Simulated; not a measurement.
**C₆H₁₆O₄Ti: one molecule under many settings**

Aim: run C₆H₁₆O₄Ti under a spread of inputs, and see what each costs and gives.

Computed with an electronic-structure code, Gaussian basis. Level: the settings change from run to run.

### Step 1. The geometry

The structure was relaxed beforehand with PBE0-D4 in a triple-zeta def2 set.

27 atoms, charge 0, spin multiplicity 1.

Atoms are counted from 1 here; the program's logs count them from 0.

Bond lengths: C1–C2 1.513 Å, C1–H12 1.093 Å, C1–H13 1.092 Å, C1–H14 1.092 Å, C2–O3 1.398 Å, C2–H15 1.098 Å, C2–H16 1.098 Å, O3–Ti4 1.791 Å, Ti4–O5 1.817 Å, Ti4–O6 1.784 Å, Ti4–O9 1.783 Å, O5–H17 0.958 Å, O6–C7 1.395 Å, C7–C8 1.513 Å, C7–H18 1.097 Å, C7–H19 1.097 Å, C8–H20 1.093 Å, C8–H21 1.092 Å and more. Angles: C2–C1–H12 110.4°, C2–C1–H13 110.5°, C2–C1–H14 110.6°, H12–C1–H13 108.5°, H12–C1–H14 108.5°, H13–C1–H14 108.3°, C1–C2–O3 110.8°, C1–C2–H15 110.2°, C1–C2–H16 110.1°, O3–C2–H15 109.9°, O3–C2–H16 108.6°, H15–C2–H16 107.2°, C2–O3–Ti4 143.4°, O3–Ti4–O5 109.0°, O3–Ti4–O6 108.6°, O3–Ti4–O9 108.9°, O5–Ti4–O6 111.0°, O5–Ti4–O9 108.7° and more.

### Step 2. PBE0/6-31G*

Contents of in.yaml:

```yaml
crystal:
  periodic: [false, false, false]
  atoms:
    - {symbol: C, position_ang: [-1.147479, -3.531676, -0.808965]}
    - {symbol: C, position_ang: [-0.671515, -2.663864, 0.334791]}
    - {symbol: O, position_ang: [-0.554793, -1.330738, -0.068074]}
    - {symbol: Ti, position_ang: [-0.988266, 0.348638, 0.377703]}
    - {symbol: O, position_ang: [-2.484399, 0.321273, 1.407851]}
    - {symbol: O, position_ang: [-1.257238, 1.283549, -1.117758]}
    - {symbol: C, position_ang: [-0.866860, 2.281396, -2.011000]}
    - {symbol: C, position_ang: [0.485244, 2.865628, -1.662956]}
    - {symbol: O, position_ang: [0.344932, 1.055861, 1.326966]}
    - {symbol: C, position_ang: [1.677238, 1.049933, 1.738698]}
    - {symbol: C, position_ang: [2.290837, -0.332032, 1.674741]}
    - {symbol: H, position_ang: [-1.215445, -4.575719, -0.492236]}
    - {symbol: H, position_ang: [-0.455313, -3.468755, -1.651081]}
    - {symbol: H, position_ang: [-2.133278, -3.209299, -1.150772]}
    - {symbol: H, position_ang: [-1.366783, -2.738274, 1.181502]}
    - {symbol: H, position_ang: [0.308968, -3.010199, 0.687612]}
    - {symbol: H, position_ang: [-3.385206, 0.524990, 1.154805]}
    - {symbol: H, position_ang: [-0.845090, 1.853475, -3.021237]}
    - {symbol: H, position_ang: [-1.629547, 3.070490, -2.010789]}
    - {symbol: H, position_ang: [0.754927, 3.649829, -2.374866]}
    - {symbol: H, position_ang: [0.472881, 3.296579, -0.659506]}
    - {symbol: H, position_ang: [1.257460, 2.093060, -1.694586]}
    - {symbol: H, position_ang: [2.245901, 1.745500, 1.107228]}
    - {symbol: H, position_ang: [1.721776, 1.436304, 2.764530]}
    - {symbol: H, position_ang: [3.334181, -0.298651, 1.998672]}
    - {symbol: H, position_ang: [2.255293, -0.725417, 0.656353]}
    - {symbol: H, position_ang: [1.749876, -1.022482, 2.325874]}
basis:
  gaussian: {orbitals: "6-31G*"}
hamiltonian: {xc: {name: PBE0}}
output: {forces: true}
```

Command:

```console
$ dft run in.yaml --threads 11 --pin off --events-out ev --progress --plain --max-ram 120832MiB --backend cpu
```

What it wrote:

```text
Functional definition: PBE0
  name "PBE0"
  cite "Adamo & Barone, J. Chem. Phys. 110, 6158 (1999) doi:10.1063/1.478522"
  cite "Perdew, Burke & Ernzerhof, Phys. Rev. Lett. 77, 3865 (1996) doi:10.1103/PhysRevLett.77.3865"
  parent pbe
  parameter a = 0.25
  parameter kappa = 0.804
  parameter beta = 0.06672455060314922
  exchange = (1 - a)*pbe_x(kappa = kappa, mu = beta*pi^2/3) + a*exact_x
  correlation = pbe_c(beta = beta)
2248 factors; integrals over basis functions are off by at most 1.0e-3 eV
mean field evaluation 1: about -37744.3950 eV, gradient 1.1e2 eV
mean field evaluation 2: about -37452.9749 eV, gradient 4.5e2 eV
mean field evaluation 4: about -37765.7700 eV, gradient 3.0e1 eV
mean field evaluation 8: about -37767.6305 eV, gradient 7.0e-1 eV
mean field evaluation 16: about -37768.3053 eV, gradient 7.1e-4 eV
mean field -37768.30526797 eV, -1387.9596183211 hartree, gradient 6.0e-5 eV, S^2 0.000000; 0 other end points of the search recorded, 0 dependent functions left out
the calculation of the forces begins
reference -37768.30532839 eV, -1387.9596205414 hartree; 53, 53 occupied and 165, 165 virtual orbitals, 2248 factors
Total energy: -37768.30532839 eV, -1387.9596205414 hartree
Atom 0 at    -1.147479    -3.531676    -0.808965 Å, force    -0.010365    -0.035879    -0.014114 eV/Å
Atom 1 at    -0.671515    -2.663864     0.334791 Å, force     0.013471     0.017677     0.078903 eV/Å
Atom 2 at    -0.554793    -1.330738    -0.068074 Å, force    -0.016931     0.291076    -0.029240 eV/Å
Atom 3 at    -0.988266     0.348638     0.377703 Å, force    -0.059423     0.008015     0.039821 eV/Å
Atom 4 at    -2.484399     0.321273     1.407851 Å, force     0.552702    -0.069715     0.004955 eV/Å
Atom 5 at    -1.257238     1.283549    -1.117758 Å, force    -0.043398    -0.220695     0.245759 eV/Å
Atom 6 at    -0.866860     2.281396    -2.011000 Å, force    -0.023216    -0.019125     0.001865 eV/Å
Atom 7 at     0.485244     2.865628    -1.662956 Å, force     0.033234     0.043146    -0.013055 eV/Å
Atom 8 at     0.344932     1.055861     1.326966 Å, force    -0.299233    -0.043438    -0.136706 eV/Å
Atom 9 at     1.677238     1.049933     1.738698 Å, force    -0.012200     0.026828    -0.002654 eV/Å
Atom 10 at     2.290837    -0.332032     1.674741 Å, force     0.046653    -0.028118     0.007084 eV/Å
Atom 11 at    -1.215445    -4.575719    -0.492236 Å, force    -0.010673    -0.100788     0.015670 eV/Å
Atom 12 at    -0.455313    -3.468755    -1.651081 Å, force     0.058312     0.006092    -0.077060 eV/Å
Atom 13 at    -2.133278    -3.209299    -1.150772 Å, force    -0.086191     0.033654    -0.033848 eV/Å
Atom 14 at    -1.366783    -2.738274     1.181502 Å, force    -0.054833    -0.004820     0.060841 eV/Å
Atom 15 at     0.308968    -3.010199     0.687612 Å, force     0.062642    -0.022077     0.022984 eV/Å
Atom 16 at    -3.385206     0.524990     1.154805 Å, force    -0.261559     0.077951    -0.154467 eV/Å
Atom 17 at    -0.845090     1.853475    -3.021237 Å, force    -0.005814    -0.022566    -0.071044 eV/Å
Atom 18 at    -1.629547     3.070490    -2.010789 Å, force    -0.058627     0.054703    -0.006115 eV/Å
Atom 19 at     0.754927     3.649829    -2.374866 Å, force     0.041172     0.077204    -0.059764 eV/Å
Atom 20 at     0.472881     3.296579    -0.659506 Å, force    -0.007292     0.022675     0.093620 eV/Å
Atom 21 at     1.257460     2.093060    -1.694586 Å, force     0.065923    -0.069192     0.000254 eV/Å
Atom 22 at     2.245901     1.745500     1.107228 Å, force     0.036974     0.053615    -0.039876 eV/Å
Atom 23 at     1.721776     1.436304     2.764530 Å, force     0.007447     0.030229     0.065313 eV/Å
Atom 24 at     3.334181    -0.298651     1.998672 Å, force     0.099740    -0.015941     0.029923 eV/Å
Atom 25 at     2.255293    -0.725417     0.656353 Å, force    -0.013793    -0.030974    -0.084402 eV/Å
Atom 26 at     1.749876    -1.022482     2.325874 Å, force    -0.054724    -0.059535     0.055353 eV/Å
Dipole moment:     0.128660     0.023172    -0.176764 e Å
```

Run time: 3.3 s. Hardware: 11 threads of AMD EPYC 7R13, shared host.

Largest force 0.557 eV/Å, dipole 1.06 D.

### Step 3. r2SCAN/def2-mTZVPP

Set apart from the defaults: atoms shaken by 0.08 Å, a point charge of 0.50 e beside it, rVV10 dispersion, high accuracy.

Contents of in.yaml:

```yaml
crystal:
  periodic: [false, false, false]
  atoms:
    - {symbol: C, position_ang: [-1.274348, -3.594937, -0.780150]}
    - {symbol: C, position_ang: [-0.670390, -2.855641, 0.410131]}
    - {symbol: O, position_ang: [-0.533741, -1.387031, 0.004460]}
    - {symbol: Ti, position_ang: [-0.934088, 0.320835, 0.432174]}
    - {symbol: O, position_ang: [-2.466489, 0.400518, 1.310452]}
    - {symbol: O, position_ang: [-1.195782, 1.134013, -1.112362]}
    - {symbol: C, position_ang: [-0.828644, 2.242598, -1.865349]}
    - {symbol: C, position_ang: [0.351952, 2.825815, -1.640719]}
    - {symbol: O, position_ang: [0.379737, 0.998207, 1.339608]}
    - {symbol: C, position_ang: [1.520371, 0.993638, 1.650902]}
    - {symbol: C, position_ang: [2.293733, -0.235585, 1.652055]}
    - {symbol: H, position_ang: [-1.163270, -4.526901, -0.447889]}
    - {symbol: H, position_ang: [-0.387662, -3.640900, -1.753804]}
    - {symbol: H, position_ang: [-2.075389, -3.261717, -1.175331]}
    - {symbol: H, position_ang: [-1.351065, -2.769535, 1.147283]}
    - {symbol: H, position_ang: [0.189274, -2.955292, 0.617805]}
    - {symbol: H, position_ang: [-3.394705, 0.559189, 1.125809]}
    - {symbol: H, position_ang: [-0.839024, 1.925189, -2.936227]}
    - {symbol: H, position_ang: [-1.577824, 3.142823, -1.888379]}
    - {symbol: H, position_ang: [0.734802, 3.747530, -2.386592]}
    - {symbol: H, position_ang: [0.539438, 3.328059, -0.619855]}
    - {symbol: H, position_ang: [1.192530, 2.113002, -1.736621]}
    - {symbol: H, position_ang: [2.273219, 1.747049, 1.139500]}
    - {symbol: H, position_ang: [1.720978, 1.350346, 2.573403]}
    - {symbol: H, position_ang: [3.380835, -0.448923, 1.790463]}
    - {symbol: H, position_ang: [2.256555, -0.901293, 0.904556]}
    - {symbol: H, position_ang: [1.693997, -0.961710, 2.204615]}
basis:
  gaussian: {orbitals: def2-mTZVPP, point_charges: [{charge: 0.50, position_ang: [7.137, 0.137, -0.501]}]}
hamiltonian: {xc: {name: r2SCAN}, dispersion: rvv10}
accuracy: high
```

Command:

```console
$ dft run in.yaml --threads 11 --pin off --events-out ev --progress --plain --max-ram 120832MiB --backend cuda --devices 0, --max-vram 75GiB
```

What it wrote (excerpt; [...] marks lines left out):

```text
Functional definition: r2SCAN+rVV10
  name "r2SCAN+rVV10"
  cite "Furness, Kaplan, Ning, Perdew & Sun, J. Phys. Chem. Lett. 11, 8208 (2020) doi:10.1021/acs.jpclett.0c02405"
  cite "Furness, Kaplan, Ning, Perdew & Sun, J. Phys. Chem. Lett. 11, 9248 (2020) doi:10.1021/acs.jpclett.0c03077"
  cite "Vydrov & Van Voorhis, J. Chem. Phys. 133, 244103 (2010) doi:10.1063/1.3521275"
  cite "Sabatini, Gorni & de Gironcoli, Phys. Rev. B 87, 041108(R) (2013) doi:10.1103/PhysRevB.87.041108"
  cite "Ning et al., Phys. Rev. B 106, 075422 (2022) doi:10.1103/PhysRevB.106.075422"
  parent "r2scan"
[...]
7163 factors; integrals over basis functions are off by at most 1.9e-7 eV
[...]
mean field -37777.58510903 eV, -1388.3006461901 hartree, gradient 3.5e-8 eV, S^2 0.000000; 0 other end points of the search recorded, 0 dependent functions left out
reference -37777.58511066 eV, -1388.3006462500 hartree; 53, 53 occupied and 270, 270 virtual orbitals, 7163 factors
Total energy: -37777.58511066 eV, -1388.3006462500 hartree
```

Run time: 6 s. Hardware: 1 × H100 with 11 threads of AMD EPYC 7R13, shared host; peak host memory 1.9 GiB.

### Step 4. BLYP/def2-TZVPD

Options: D4 dispersion.

Contents of in.yaml:

```yaml
crystal:
  periodic: [false, false, false]
  atoms:
    - {symbol: C, position_ang: [-1.147479, -3.531676, -0.808965]}
    - {symbol: C, position_ang: [-0.671515, -2.663864, 0.334791]}
    - {symbol: O, position_ang: [-0.554793, -1.330738, -0.068074]}
    - {symbol: Ti, position_ang: [-0.988266, 0.348638, 0.377703]}
    - {symbol: O, position_ang: [-2.484399, 0.321273, 1.407851]}
    - {symbol: O, position_ang: [-1.257238, 1.283549, -1.117758]}
    - {symbol: C, position_ang: [-0.866860, 2.281396, -2.011000]}
    - {symbol: C, position_ang: [0.485244, 2.865628, -1.662956]}
    - {symbol: O, position_ang: [0.344932, 1.055861, 1.326966]}
    - {symbol: C, position_ang: [1.677238, 1.049933, 1.738698]}
    - {symbol: C, position_ang: [2.290837, -0.332032, 1.674741]}
    - {symbol: H, position_ang: [-1.215445, -4.575719, -0.492236]}
    - {symbol: H, position_ang: [-0.455313, -3.468755, -1.651081]}
    - {symbol: H, position_ang: [-2.133278, -3.209299, -1.150772]}
    - {symbol: H, position_ang: [-1.366783, -2.738274, 1.181502]}
    - {symbol: H, position_ang: [0.308968, -3.010199, 0.687612]}
    - {symbol: H, position_ang: [-3.385206, 0.524990, 1.154805]}
    - {symbol: H, position_ang: [-0.845090, 1.853475, -3.021237]}
    - {symbol: H, position_ang: [-1.629547, 3.070490, -2.010789]}
    - {symbol: H, position_ang: [0.754927, 3.649829, -2.374866]}
    - {symbol: H, position_ang: [0.472881, 3.296579, -0.659506]}
    - {symbol: H, position_ang: [1.257460, 2.093060, -1.694586]}
    - {symbol: H, position_ang: [2.245901, 1.745500, 1.107228]}
    - {symbol: H, position_ang: [1.721776, 1.436304, 2.764530]}
    - {symbol: H, position_ang: [3.334181, -0.298651, 1.998672]}
    - {symbol: H, position_ang: [2.255293, -0.725417, 0.656353]}
    - {symbol: H, position_ang: [1.749876, -1.022482, 2.325874]}
basis:
  gaussian: {orbitals: def2-TZVPD}
hamiltonian: {xc: {name: BLYP}, dispersion: d4}
```

Launched as before.

What it wrote:

```text
Functional definition: BLYP
  name "BLYP"
  cite "Becke, Phys. Rev. A 38, 3098 (1988) doi:10.1103/PhysRevA.38.3098"
  cite "Lee, Yang & Parr, Phys. Rev. B 37, 785 (1988) doi:10.1103/PhysRevB.37.785"
  parameter beta = 0.0042
  parameter a = 0.04918
  parameter b = 0.132
  parameter c = 0.2533
  parameter d = 0.349
  exchange = b88_x(beta = beta)
  correlation = lyp_c(a = a, b = b, c = c, d = d)
3022 factors; their error is unknown
mean field evaluation 1: about -37747.6682 eV, gradient 1.6e2 eV
mean field evaluation 2: about -37171.2393 eV, gradient 6.0e2 eV
mean field evaluation 4: about -37756.3343 eV, gradient 1.7e2 eV
mean field evaluation 8: about -37794.7177 eV, gradient 4.8e0 eV
mean field evaluation 16: about -37794.6390 eV, gradient 3.1e-1 eV
mean field -37794.63918406 eV, -1388.9273718876 hartree, gradient 4.3e-5 eV, S^2 0.000000; 0 other end points of the search recorded, 0 dependent functions left out
reference -37794.63979105 eV, -1388.9273941941 hartree; 53, 53 occupied and 521, 521 virtual orbitals, 3022 factors
Total energy: -37796.02275106 eV, -1388.9782170371 hartree
```

Wall time 2.3 s (1 × H100 with 11 threads of AMD EPYC 7R13, shared host).

### Step 5. revPBE/def2-mTZVP

Set apart from the defaults: finite nuclei.

Edit in.yaml of step 4 so:

```diff
@@ -31,3 +31,4 @@
 basis:
-  gaussian: {orbitals: def2-TZVPD}
-hamiltonian: {xc: {name: BLYP}, dispersion: d4}
+  gaussian: {orbitals: def2-mTZVP, nuclear_model: gaussian}
+hamiltonian: {xc: {name: revPBE}}
+output: {forces: true}
```

Same command.

What it wrote (excerpt; [...] marks lines left out):

```text
Functional definition: revPBE
  name "revPBE"
  cite "Zhang & Yang, Phys. Rev. Lett. 80, 890 (1998) doi:10.1103/PhysRevLett.80.890"
  cite "Perdew, Burke & Ernzerhof, Phys. Rev. Lett. 77, 3865 (1996) doi:10.1103/PhysRevLett.77.3865"
[...]
2758 factors; their error is unknown
[...]
mean field -37789.78641587 eV, -1388.7490359460 hartree, gradient 2.0e-5 eV, S^2 0.000000; 0 other end points of the search recorded, 0 dependent functions left out
[...]
reference -37789.78651618 eV, -1388.7490396322 hartree; 53, 53 occupied and 238, 238 virtual orbitals, 2758 factors
Total energy: -37789.78651618 eV, -1388.7490396322 hartree
Atom 0 at    -1.147479    -3.531676    -0.808965 Å, force    -0.051458    -0.138185    -0.110779 eV/Å
Atom 1 at    -0.671515    -2.663864     0.334791 Å, force    -0.016395    -0.303188     0.200180 eV/Å
[...]
Atom 17 at    -0.845090     1.853475    -3.021237 Å, force    -0.001554    -0.084668    -0.330445 eV/Å
Atom 18 at    -1.629547     3.070490    -2.010789 Å, force    -0.222591     0.251444    -0.045180 eV/Å
Atom 19 at     0.754927     3.649829    -2.374866 Å, force     0.098732     0.221506    -0.184366 eV/Å
Atom 20 at     0.472881     3.296579    -0.659506 Å, force     0.017477     0.132821     0.221076 eV/Å
Atom 21 at     1.257460     2.093060    -1.694586 Å, force     0.209585    -0.163791    -0.024075 eV/Å
Atom 22 at     2.245901     1.745500     1.107228 Å, force     0.202430     0.209406    -0.138513 eV/Å
Atom 23 at     1.721776     1.436304     2.764530 Å, force     0.058472     0.130850     0.305749 eV/Å
Atom 24 at     3.334181    -0.298651     1.998672 Å, force     0.290358    -0.017965     0.086815 eV/Å
Atom 25 at     2.255293    -0.725417     0.656353 Å, force     0.029306    -0.107111    -0.230795 eV/Å
Atom 26 at     1.749876    -1.022482     2.325874 Å, force    -0.100709    -0.184044     0.168876 eV/Å
Dipole moment:     0.145451     0.022073    -0.158136 e Å
```

Wall time 1.9 s (1 × H100 with 11 threads of AMD EPYC 7R13, shared host).

Largest force 0.843 eV/Å, dipole 1.04 D.

### Step 6. CAM-B3LYP/def2-mTZVPP

Options: finite nuclei.

Edit in.yaml of step 5 so:

```diff
@@ -31,4 +31,3 @@
 basis:
-  gaussian: {orbitals: def2-mTZVP, nuclear_model: gaussian}
-hamiltonian: {xc: {name: revPBE}}
-output: {forces: true}
+  gaussian: {orbitals: def2-mTZVPP, nuclear_model: gaussian}
+hamiltonian: {xc: {name: CAM-B3LYP}}
```

Same command.

What it wrote (excerpt; [...] marks lines left out):

```text
Functional definition: CAM-B3LYP
  name "CAM-B3LYP"
  cite "Yanai, Tew & Handy, Chem. Phys. Lett. 393, 51 (2004) doi:10.1016/j.cplett.2004.06.011"
  cite "Iikura, Tsuneda, Yanai & Hirao, J. Chem. Phys. 115, 3540 (2001) doi:10.1063/1.1383587"
  cite "Becke, Phys. Rev. A 38, 3098 (1988) doi:10.1103/PhysRevA.38.3098"
  cite "Lee, Yang & Parr, Phys. Rev. B 37, 785 (1988) doi:10.1103/PhysRevB.37.785"
  cite "Vosko, Wilk & Nusair, Can. J. Phys. 58, 1200 (1980) doi:10.1139/p80-159"
[...]
  # Exact exchange under (alpha + beta erf(omega r))/r, Becke's under what is left of 1/r.
[...]
3027 factors; their error is unknown
852 factors; integrals over basis functions are off by at most 1.1e-5 eV
[...]
mean field -37791.94677370 eV, -1388.8284276319 hartree, gradient 8.0e-5 eV, S^2 0.000000; 0 other end points of the search recorded, 0 dependent functions left out
reference -37791.94697393 eV, -1388.8284349902 hartree; 53, 53 occupied and 270, 270 virtual orbitals, 3027 factors
Total energy: -37791.94697393 eV, -1388.8284349902 hartree
```

Wall time 1.8 s (1 × H100 with 11 threads of AMD EPYC 7R13, shared host).

### Step 7. SVWN5/def2-mTZVP

Edit in.yaml of step 6 so:

```diff
@@ -31,3 +31,4 @@
 basis:
-  gaussian: {orbitals: def2-mTZVPP, nuclear_model: gaussian}
-hamiltonian: {xc: {name: CAM-B3LYP}}
+  gaussian: {orbitals: def2-mTZVP}
+hamiltonian: {xc: {name: SVWN5}}
+output: {forces: true}
```

The command is unchanged.

What it wrote:

```text
Functional definition: SVWN5
  name "SVWN5"
  cite "Dirac, Proc. Camb. Phil. Soc. 26, 376 (1930) doi:10.1017/S0305004100016108"
  cite "Slater, Phys. Rev. 81, 385 (1951) doi:10.1103/PhysRev.81.385"
  cite "Vosko, Wilk & Nusair, Can. J. Phys. 58, 1200 (1980) doi:10.1139/p80-159"
  exchange = slater_x
  correlation = vwn5_c
2758 factors; their error is unknown
mean field evaluation 1: about -37578.6635 eV, gradient 1.5e2 eV
mean field evaluation 2: about -37006.1753 eV, gradient 6.1e2 eV
mean field evaluation 4: about -37583.3878 eV, gradient 1.7e2 eV
mean field evaluation 8: about -37623.7176 eV, gradient 6.1e0 eV
mean field evaluation 16: about -37623.6330 eV, gradient 9.0e-2 eV
mean field -37623.63297043 eV, -1382.6430094490 hartree, gradient 2.9e-5 eV, S^2 0.000000; 0 other end points of the search recorded, 0 dependent functions left out
the calculation of the forces begins
reference -37623.63304331 eV, -1382.6430121271 hartree; 53, 53 occupied and 238, 238 virtual orbitals, 2758 factors
Total energy: -37623.63304331 eV, -1382.6430121271 hartree
Atom 0 at    -1.147479    -3.531676    -0.808965 Å, force     0.184870     0.315609     0.423314 eV/Å
Atom 1 at    -0.671515    -2.663864     0.334791 Å, force    -0.169147     0.094898    -0.574869 eV/Å
Atom 2 at    -0.554793    -1.330738    -0.068074 Å, force     0.038683    -0.201829    -0.014425 eV/Å
Atom 3 at    -0.988266     0.348638     0.377703 Å, force    -0.118887     0.037838     0.002322 eV/Å
Atom 4 at    -2.484399     0.321273     1.407851 Å, force     0.852883    -0.210965     0.290936 eV/Å
Atom 5 at    -1.257238     1.283549    -1.117758 Å, force     0.043038     0.110620    -0.153093 eV/Å
Atom 6 at    -0.866860     2.281396    -2.011000 Å, force     0.412797    -0.105575     0.454866 eV/Å
Atom 7 at     0.485244     2.865628    -1.662956 Å, force    -0.513833    -0.230699    -0.124486 eV/Å
Atom 8 at     0.344932     1.055861     1.326966 Å, force     0.186699     0.052511     0.090921 eV/Å
Atom 9 at     1.677238     1.049933     1.738698 Å, force    -0.208852    -0.568712    -0.163356 eV/Å
Atom 10 at     2.290837    -0.332032     1.674741 Å, force    -0.240290     0.522299     0.018954 eV/Å
Atom 11 at    -1.215445    -4.575719    -0.492236 Å, force    -0.020617    -0.294496     0.082724 eV/Å
Atom 12 at    -0.455313    -3.468755    -1.651081 Å, force     0.196402     0.025760    -0.231163 eV/Å
Atom 13 at    -2.133278    -3.209299    -1.150772 Å, force    -0.270573     0.102411    -0.084804 eV/Å
Atom 14 at    -1.366783    -2.738274     1.181502 Å, force    -0.222085    -0.006593     0.271979 eV/Å
Atom 15 at     0.308968    -3.010199     0.687612 Å, force     0.320245    -0.112286     0.117875 eV/Å
Atom 16 at    -3.385206     0.524990     1.154805 Å, force    -0.807152     0.186703    -0.266177 eV/Å
Atom 17 at    -0.845090     1.853475    -3.021237 Å, force     0.007584    -0.120084    -0.325621 eV/Å
Atom 18 at    -1.629547     3.070490    -2.010789 Å, force    -0.235906     0.250563    -0.010837 eV/Å
Atom 19 at     0.754927     3.649829    -2.374866 Å, force     0.085496     0.226513    -0.197401 eV/Å
Atom 20 at     0.472881     3.296579    -0.659506 Å, force    -0.019210     0.105506     0.312524 eV/Å
Atom 21 at     1.257460     2.093060    -1.694586 Å, force     0.206860    -0.237873    -0.001476 eV/Å
Atom 22 at     2.245901     1.745500     1.107228 Å, force     0.181822     0.231108    -0.205292 eV/Å
Atom 23 at     1.721776     1.436304     2.764530 Å, force     0.030458     0.124957     0.321262 eV/Å
Atom 24 at     3.334181    -0.298651     1.998672 Å, force     0.296760    -0.000485     0.091324 eV/Å
Atom 25 at     2.255293    -0.725417     0.656353 Å, force    -0.043193    -0.106769    -0.309463 eV/Å
Atom 26 at     1.749876    -1.022482     2.325874 Å, force    -0.174853    -0.190929     0.183459 eV/Å
Dipole moment:     0.162304     0.019511    -0.167240 e Å
```

It took 1.6 s on 1 × H100 with 11 threads of AMD EPYC 7R13, shared host.

Largest force 0.926 eV/Å, dipole 1.12 D.

(Continued in part 2 of 2.)
